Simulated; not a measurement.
**SbH+ (quartet): correlated methods under varied settings at distance Sb1–H2 = 1.507 Å**

Aim: run SbH+ (quartet) at one geometry under a spread of methods and options, and see what each costs and gives.

The runs use an electronic-structure code, Gaussian basis; the settings change from run to run.

17 further runs of the same task are left out: 15 that didn't finish, 2 set aside as unsound or not needed. Runs told in other sessions of the task aren't counted.

### 1 What is computed

The geometry derives from a PBE0/def2-TZVP stationary point (not a proven minimum). One bond is set to the value named and the two fragments are kept rigid. No spin-orbit coupling is included. Elements past krypton take def2 core potentials.

2 atoms, charge 1, spin multiplicity 4.

Atoms are counted from 1 here; the program's logs count them from 0.

Bond lengths: Sb1–H2 1.507 Å.

### 2 BCCD/def2-mTZVP

The input, in.yaml:

```yaml
crystal:
  periodic: [false, false, false]
  atoms:
    - {symbol: Sb, position_ang: [0.000000, 0.000000, 0.000000]}
    - {symbol: H, position_ang: [0.000000, 0.000000, 1.507000]}
basis:
  gaussian: {orbitals: def2-mTZVP}
total_charge: 1
magnetization: {spin_polarized: false, initial_magnetization: 3}
hamiltonian: {xc: {name: PBE}}
correlation: {method: bccd, electrons: valence}
output: {forces: true}
```

Run with:

```bash
$ dft run in.yaml --threads 1 --pin off --events-out ev --progress --plain --max-ram 2393MiB
```

Output, shortened:

```text
Functional definition: PBE
  name "PBE"
  cite "Perdew, Burke & Ernzerhof, Phys. Rev. Lett. 77, 3865 (1996) doi:10.1103/PhysRevLett.77.3865"
  parent pbe
[...]
449 factors; integrals over basis functions are off by at most 3.1e-4 eV
[...]
mean field -6541.01427741 eV, -240.3778410362 hartree, gradient 6.1e-7 eV, S^2 3.750000; 0 other end points of the search recorded, 0 dependent functions left out
[...]
4 core orbitals not correlated: weight in the atoms' cores, before any rotation towards them, 1.000 or more for the frozen orbitals, at most 0.000 for the correlated occupied ones
reference -6515.44317236 eV, -239.4381202583 hartree; 9, 6 occupied and 26, 29 virtual orbitals, 449 factors
second order -2.83233303 eV of doubles, -0.31477978 eV of singles
cycle   1  -3.30273711 eV  change   -1.6e-1 eV  update   4.6e-2
[...]
cycle  10  -3.40262991 eV  change   -8.4e-7 eV  update   1.3e-6
[...]
Total energy: -6518.84580227 eV, -239.5631646012 hartree
Atom 0 at     0.000000     0.000000     0.000000 Å, force    -0.000000    -0.000000    -4.797539 eV/Å
Atom 1 at     0.000000     0.000000     1.507000 Å, force    -0.000000     0.000000     4.797539 eV/Å
Dipole moment:     0.000000     0.000000     0.102200 e Å
```

Wall time 3.1 s (1 thread of Arm Neoverse V2, shared host).

From the report: correlation -3.4026 eV; largest double amplitude 0.08.

### 3 CCSD on UHF/def2-TZVPP

The input, in.yaml:

```yaml
crystal:
  periodic: [false, false, false]
  atoms:
    - {symbol: Sb, position_ang: [0.000000, 0.000000, 0.000000]}
    - {symbol: H, position_ang: [0.000000, 0.000000, 1.507000]}
basis:
  gaussian: {orbitals: def2-TZVPP}
total_charge: 1
magnetization: {spin_polarized: true, initial_magnetization: 3}
correlation: {method: ccsd, electrons: outside_noble_gas}
```

The command is unchanged.

Output, shortened:

```text
Functional definition: HF
  name "HF"
  cite "Fock, Z. Phys. 61, 126 (1930) doi:10.1007/BF01340294"
  parent pbe
[...]
541 factors; integrals over basis functions are off by at most 7.6e-4 eV
[...]
mean field -6516.12294672 eV, -239.4631015051 hartree, gradient 1.0e-6 eV, S^2 3.756029; 0 other end points of the search recorded, 0 dependent functions left out
9 core orbitals not correlated: weight in the atoms' cores, before any rotation towards them, 0.998 or more for the frozen orbitals, at most 0.001 for the correlated occupied ones
reference -6516.12294672 eV, -239.4631015051 hartree; 4, 1 occupied and 51, 54 virtual orbitals, 541 factors
second order -1.52771095 eV of doubles, -0.00000000 eV of singles
cycle   1  -1.79272377 eV  change   -2.7e-1 eV  update   4.5e-2
[...]
cycle   9  -1.91983452 eV  change   -1.9e-6 eV  update   2.9e-6
Total energy: -6518.04278124 eV, -239.5336541225 hartree
```

It took 0.96 s on 1 thread of Arm Neoverse V2, shared host.

From the report: ⟨S²⟩ of the determinant 3.756 (pure quartet: 3.75); correlation -1.9198 eV; T1 0.021; largest double amplitude 0.07.

### 4 CCSD on UHF/def2-SVPD

in.yaml, as its differences from that of step 3:

```diff
@@ -6,3 +6,3 @@
 basis:
-  gaussian: {orbitals: def2-TZVPP}
+  gaussian: {orbitals: def2-SVPD}
 total_charge: 1
@@ -10 +10,3 @@
 correlation: {method: ccsd, electrons: outside_noble_gas}
+accuracy: high
+output: {forces: true}
```

Launched as before.

Output, shortened:

```text
Functional definition: HF
  name "HF"
  cite "Fock, Z. Phys. 61, 126 (1930) doi:10.1007/BF01340294"
  parent pbe
[...]
879 factors; integrals over basis functions are off by at most 2.6e-9 eV
[...]
mean field -6515.91827772 eV, -239.4555800580 hartree, gradient 1.8e-8 eV, S^2 3.755730; 0 other end points of the search recorded, 0 dependent functions left out
9 core orbitals not correlated: weight in the atoms' cores, before any rotation towards them, 0.998 or more for the frozen orbitals, at most 0.001 for the correlated occupied ones
reference -6515.91827772 eV, -239.4555800580 hartree; 4, 1 occupied and 27, 30 virtual orbitals, 879 factors
second order -1.22157039 eV of doubles, -0.00000000 eV of singles
cycle   1  -1.48934649 eV  change   -2.7e-1 eV  update   4.6e-2
[...]
cycle  19  -1.61768564 eV  change   2.0e-10 eV  update  3.1e-10
[...]
Total energy: -6517.53596335 eV, -239.5150289087 hartree
Atom 0 at     0.000000     0.000000     0.000000 Å, force     0.000000    -0.000000    -4.730330 eV/Å
Atom 1 at     0.000000     0.000000     1.507000 Å, force    -0.000000     0.000000     4.730330 eV/Å
Dipole moment:     0.000000    -0.000000     0.081103 e Å
```

It took 2.1 s on 1 thread of Arm Neoverse V2, shared host.

From the report: ⟨S²⟩ of the determinant 3.756 (pure quartet: 3.75); correlation -1.6177 eV; T1 0.020; largest double amplitude 0.07.

### 5 MRCISD+Q(3,7)/def2-SVPD

The input, in.yaml:

```yaml
crystal:
  periodic: [false, false, false]
  atoms:
    - {symbol: Sb, position_ang: [0.000000, 0.000000, 0.000000]}
    - {symbol: H, position_ang: [0.000000, 0.000000, 1.507000]}
basis:
  gaussian: {orbitals: def2-SVPD}
total_charge: 1
magnetization: {spin_polarized: false, initial_magnetization: 3}
correlation: {method: fic_mrcisd_q, electrons: outside_noble_gas, active_space: {window: {electrons: 3, orbitals: 7}, states: [{multiplicity: 4, weights: [0.5, 0.5, 1, 1]}], root: 1}}
```

Same command.

Output, shortened:

```text
Functional definition: HF
  name "HF"
  cite "Fock, Z. Phys. 61, 126 (1930) doi:10.1007/BF01340294"
  parent pbe
[...]
844 factors; integrals over basis functions are off by at most 1.7e-7 eV
[...]
mean field -6515.83357897 eV, -239.4524674365 hartree, gradient 7.9e-6 eV, S^2 3.750000; 0 other end points of the search recorded, 0 dependent functions left out
reference -6515.83357897 eV, -239.4524674365 hartree; 13, 10 occupied and 27, 30 virtual orbitals, 844 factors
state -6515.69785918 eV, -239.4474798262 hartree
state -6509.86769588 eV, -239.2332252769 hartree
state -6509.84981694 eV, -239.2325682379 hartree
state -6507.24820293 eV, -239.1369606865 hartree
contracted CI cycle   1: correlation 0.00000000 eV, 0.0000000000 hartree, residual 8.70e0 eV
contracted CI cycle   2: correlation -1.70902963 eV, -0.0628056806 hartree, residual 1.64e0 eV
[...]
contracted CI cycle   6: correlation -1.73924434 eV, -0.0639160507 hartree, residual 9.80e-2 eV
contracted CI cycle   7: correlation -1.73967616 eV, -0.0639319197 hartree, residual 5.67e-2 eV
contracted CI cycle   8: correlation -1.73978282 eV, -0.0639358393 hartree, residual 2.22e-2 eV
contracted CI cycle   9: correlation -1.73979698 eV, -0.0639363599 hartree, residual 7.37e-3 eV
contracted CI cycle  10: correlation -1.73979909 eV, -0.0639364372 hartree, residual 3.34e-3 eV
contracted CI cycle  11: correlation -1.73979957 eV, -0.0639364547 hartree, residual 1.64e-3 eV
contracted CI cycle  12: correlation -1.73979964 eV, -0.0639364575 hartree, residual 4.67e-4 eV
state -6507.24820293 eV, -239.1369606865 hartree; corrected -6509.09529267 eV, -239.2048399823 hartree
an earlier search ended where averaged states of different weights were degenerate, so these states were given the mean of their weights and the orbitals were optimised with it; in the result, neighbours among these states lie up to 1.8e-2 eV apart
Total energy: -6511.74248098 eV, -239.3021223586 hartree
```

Wall time 7 s (1 thread of Arm Neoverse V2, shared host).


### 6 CASSCF(5,6)/def2-SVPD

The input, in.yaml:

```yaml
crystal:
  periodic: [false, false, false]
  atoms:
    - {symbol: Sb, position_ang: [0.000000, 0.000000, 0.000000]}
    - {symbol: H, position_ang: [0.000000, 0.000000, 1.507000]}
basis:
  gaussian: {orbitals: def2-SVPD, point_charges: [{charge: -0.50, position_ang: [4.741, -0.101, -0.651]}]}
total_charge: 1
magnetization: {spin_polarized: false, initial_magnetization: 3}
hamiltonian: {pseudopotentials: {relativity: scalar}}
correlation: {active_space: {window: {electrons: 5, orbitals: 6}}}
```

The command is unchanged.

Output:

```text
Functional definition: HF
  name "HF"
  cite "Fock, Z. Phys. 61, 126 (1930) doi:10.1007/BF01340294"
  parent pbe
  exchange = exact_x
  correlation = 0
494 factors; integrals over basis functions are off by at most 4.6e-4 eV
mean field evaluation 1: about -6516.8766 eV, gradient 6.4e0 eV
mean field evaluation 2: about -6516.8881 eV, gradient 6.4e0 eV
mean field evaluation 4: about -6517.3051 eV, gradient 8.6e-1 eV
mean field evaluation 8: about -6517.3249 eV, gradient 2.0e-1 eV
mean field -6517.32611674 eV, -239.5073171880 hartree, gradient 8.4e-6 eV, S^2 3.750000; 0 other end points of the search recorded, 0 dependent functions left out
reference -6517.32611674 eV, -239.5073171880 hartree; 13, 10 occupied and 27, 30 virtual orbitals, 494 factors
state -6518.00400494 eV, -239.5322291198 hartree
Total energy: -6518.00400494 eV, -239.5322291198 hartree
Relativity: scalar
```

Wall time 1.4 s (1 thread of Arm Neoverse V2, shared host).

From the report: 90 determinants; active occupations 1.97, 1.00, 1.00, 1.00, 0.02, 0.01.

### 7 NEVPT2(3,10)/def2-mTZVP

The input, in.yaml:

```yaml
crystal:
  periodic: [false, false, false]
  atoms:
    - {symbol: Sb, position_ang: [0.000000, 0.000000, 0.000000]}
    - {symbol: H, position_ang: [0.000000, 0.000000, 1.507000]}
basis:
  gaussian: {orbitals: def2-mTZVP}
total_charge: 1
magnetization: {spin_polarized: false, initial_magnetization: 3}
correlation: {method: sc_nevpt2, electrons: all, active_space: {window: {electrons: 3, orbitals: 10}, states: [{multiplicity: 4, weights: [0.5, 0.5]}], root: 0}}
accuracy: high
output: {forces: true}
```

Launched as before.

Output, shortened:

```text
Functional definition: HF
  name "HF"
  cite "Fock, Z. Phys. 61, 126 (1930) doi:10.1007/BF01340294"
  parent pbe
[...]
775 factors; integrals over basis functions are off by at most 3.4e-9 eV
[...]
mean field -6515.84950133 eV, -239.4530525724 hartree, gradient 2.6e-8 eV, S^2 3.750000; 0 other end points of the search recorded, 0 dependent functions left out
reference -6515.84950133 eV, -239.4530525724 hartree; 13, 10 occupied and 26, 29 virtual orbitals, 775 factors
state -6516.05455086 eV, -239.4605880036 hartree
state -6510.00889914 eV, -239.2384144008 hartree
state -6516.05455086 eV, -239.4605880036 hartree; corrected -6519.67229827 eV, -239.5935377689 hartree
state -6510.00889914 eV, -239.2384144008 hartree; corrected -6513.61283075 eV, -239.3708564446 hartree
[...]
Total energy: -6519.67229827 eV, -239.5935377689 hartree
Atom 0 at     0.000000     0.000000     0.000000 Å, force    -0.000000    -0.000000    -4.573896 eV/Å
Atom 1 at     0.000000     0.000000     1.507000 Å, force     0.000000     0.000000     4.573896 eV/Å
Dipole moment:    -0.000000    -0.000000     0.099216 e Å
```

Run time: 3.1 s. Hardware: 1 thread of Arm Neoverse V2, shared host.

From the report: 56 determinants; active occupations (of the averaged states) 0.99, 0.99, 0.50, 0.50, 0.00, 0.00, 0.00, 0.00, 0.00, 0.00.

### 8 HF (UHF)/def2-TZVP

The input, in.yaml:

```yaml
crystal:
  periodic: [false, false, false]
  atoms:
    - {symbol: Sb, position_ang: [0.000000, 0.000000, 0.000000]}
    - {symbol: H, position_ang: [0.000000, 0.000000, 1.507000]}
basis:
  gaussian: {orbitals: def2-TZVP, fitting: {mean_field: def2-universal-jkfit}}
total_charge: 1
magnetization: {spin_polarized: true, initial_magnetization: 3}
hamiltonian: {xc: hf}
output: {orbitals: {seedname: orbitals}}
```

Launched as before.

Output:

```text
Functional definition: HF
  name "HF"
  cite "Fock, Z. Phys. 61, 126 (1930) doi:10.1007/BF01340294"
  parent pbe
  exchange = exact_x
  correlation = 0
236 factors; integrals over basis functions are off by at most 6.9e-1 eV
mean field evaluation 1: about -6515.6189 eV, gradient 8.7e0 eV
mean field evaluation 2: about -6516.0025 eV, gradient 3.4e0 eV
mean field evaluation 4: about -6516.1036 eV, gradient 4.6e-1 eV
mean field evaluation 8: about -6516.1121 eV, gradient 2.4e-5 eV
mean field -6516.11210049 eV, -239.4627029137 hartree, gradient 2.4e-5 eV, S^2 3.755999; 0 other end points of the search recorded, 0 dependent functions left out
reference -6516.11210049 eV, -239.4627029137 hartree; 13, 10 occupied and 43, 46 virtual orbitals, 236 factors
Total energy: -6516.11210049 eV, -239.4627029137 hartree
```

It took 0.15 s on 1 thread of Arm Neoverse V2, shared host.

From the report: ⟨S²⟩ of the determinant 3.756 (pure quartet: 3.75).

### 9 CISDT/def2-mTZVP

The input, in.yaml:

```yaml
crystal:
  periodic: [false, false, false]
  atoms:
    - {symbol: Sb, position_ang: [0.000000, 0.000000, 0.000000]}
    - {symbol: H, position_ang: [0.000000, 0.000000, 1.507000]}
basis:
  gaussian: {orbitals: def2-mTZVP}
total_charge: 1
magnetization: {spin_polarized: false, initial_magnetization: 3}
correlation: {active_space: {ras: {orbitals: [1, 3, 26], electrons: 5, max_holes: 3, max_particles: 3}, fixed_orbitals: true}}
output: {forces: true}
```

Same command.

Output:

```text
Functional definition: HF
  name "HF"
  cite "Fock, Z. Phys. 61, 126 (1930) doi:10.1007/BF01340294"
  parent pbe
  exchange = exact_x
  correlation = 0
449 factors; integrals over basis functions are off by at most 3.1e-4 eV
mean field evaluation 1: about -6515.3568 eV, gradient 7.3e0 eV
mean field evaluation 2: about -6515.3598 eV, gradient 7.3e0 eV
mean field evaluation 4: about -6515.8262 eV, gradient 8.3e-1 eV
mean field evaluation 8: about -6515.8495 eV, gradient 1.1e-3 eV
mean field -6515.84947344 eV, -239.4530515474 hartree, gradient 2.4e-6 eV, S^2 3.750000; 0 other end points of the search recorded, 0 dependent functions left out
reference -6515.84947344 eV, -239.4530515474 hartree; 13, 10 occupied and 26, 29 virtual orbitals, 449 factors
state -6517.45839169 eV, -239.5121782027 hartree
the calculation of the forces begins
Total energy: -6517.45839169 eV, -239.5121782027 hartree
Atom 0 at     0.000000     0.000000     0.000000 Å, force     0.000000    -0.000000    -4.940522 eV/Å
Atom 1 at     0.000000     0.000000     1.507000 Å, force    -0.000000     0.000000     4.940522 eV/Å
Dipole moment:     0.000000    -0.000000     0.097322 e Å
```

Wall time 2.3 s (1 thread of Arm Neoverse V2, shared host).

From the report: 25,702 determinants.

### 10 CASSCF(5,8)/def2-mTZVP

The input, in.yaml:

```yaml
crystal:
  periodic: [false, false, false]
  atoms:
    - {symbol: Sb, position_ang: [0.000000, 0.000000, 0.000000]}
    - {symbol: H, position_ang: [0.000000, 0.000000, 1.507000]}
basis:
  gaussian: {orbitals: def2-mTZVP}
total_charge: 1
magnetization: {spin_polarized: false, initial_magnetization: 3}
correlation: {active_space: {window: {electrons: 5, orbitals: 8}, states: [{multiplicity: 4, weights: [1, 1, 0.5, 0.5]}, {multiplicity: 6, weights: [1]}]}}
```

Launched as before.

Output:

```text
Functional definition: HF
  name "HF"
  cite "Fock, Z. Phys. 61, 126 (1930) doi:10.1007/BF01340294"
  parent pbe
  exchange = exact_x
  correlation = 0
766 factors; integrals over basis functions are off by at most 9.1e-8 eV
mean field evaluation 1: about -6515.3568 eV, gradient 7.3e0 eV
mean field evaluation 2: about -6515.3598 eV, gradient 7.3e0 eV
mean field evaluation 4: about -6515.8263 eV, gradient 8.3e-1 eV
mean field evaluation 8: about -6515.8495 eV, gradient 1.1e-3 eV
mean field -6515.84950133 eV, -239.4530525723 hartree, gradient 2.0e-6 eV, S^2 3.750000; 0 other end points of the search recorded, 0 dependent functions left out
reference -6515.84950133 eV, -239.4530525723 hartree; 13, 10 occupied and 26, 29 virtual orbitals, 766 factors
state -6516.67393569 eV, -239.4833499764 hartree
state -6510.89739383 eV, -239.2710659786 hartree
state -6510.85969949 eV, -239.2696807370 hartree
state -6510.64152726 eV, -239.2616630553 hartree
state -6504.86169579 eV, -239.0492581666 hartree
Total energy: -6510.79590967 eV, -239.2673365045 hartree
```

Wall time 3 s (1 thread of Arm Neoverse V2, shared host).

From the report: 560 determinants; active occupations (of the averaged states) 1.61, 1.09, 0.88, 0.76, 0.64, 0.01, 0.01, 0.01.

### 11 All runs side by side

Where basis and cores are those of an earlier FCI/def2-TZVPP run (-6518.0641 eV), and the records show the same count of frozen orbitals and kind of state, the miss against it is given; a blank cell means that this couldn't be shown.

```csv
level,correlated,functions,energy (eV),from FCI (meV),time
BCCD/def2-mTZVP (on PBE orbitals),valence,39,-6518.8458,,3.1 s
CCSD on UHF/def2-TZVPP,outside noble gas,64,-6518.0428,21.3,0.96 s
CCSD on UHF/def2-SVPD,outside noble gas,40,-6517.5360,,2.1 s
"MRCISD+Q(3,7)/def2-SVPD (excited root 1 of an average)",outside noble gas,40,-6511.7425,,7 s
"CASSCF(5,6)/def2-SVPD (beside a point charge, relativity set)",,40,-6518.0040,,1.4 s
"NEVPT2(3,10)/def2-mTZVP (lowest root of an average)",all,39,-6519.6723,,3.1 s
HF (UHF)/def2-TZVP,,56,-6516.1121,,0.15 s
CISDT/def2-mTZVP,outside noble gas,39,-6517.4584,,2.3 s
"CASSCF(5,8)/def2-mTZVP (mean of several states)",,39,-6510.7959,,3 s
```

### 12 What came out

| quantity | value |
| --- | --- |
| runs | 9 |
| quickest | HF (UHF)/def2-TZVP, 0.15 s |
| slowest | MRCISD+Q(3,7)/def2-SVPD (excited root 1 of an average), 7 s |

What this shows: Total energies in different bases, with other cores or another treatment of relativity can't be set against each other. MRCISD+Q(3,7)/def2-SVPD (excited root 1 of an average) took 47 times as long as HF (UHF)/def2-TZVP; the jobs differ in more than the method.
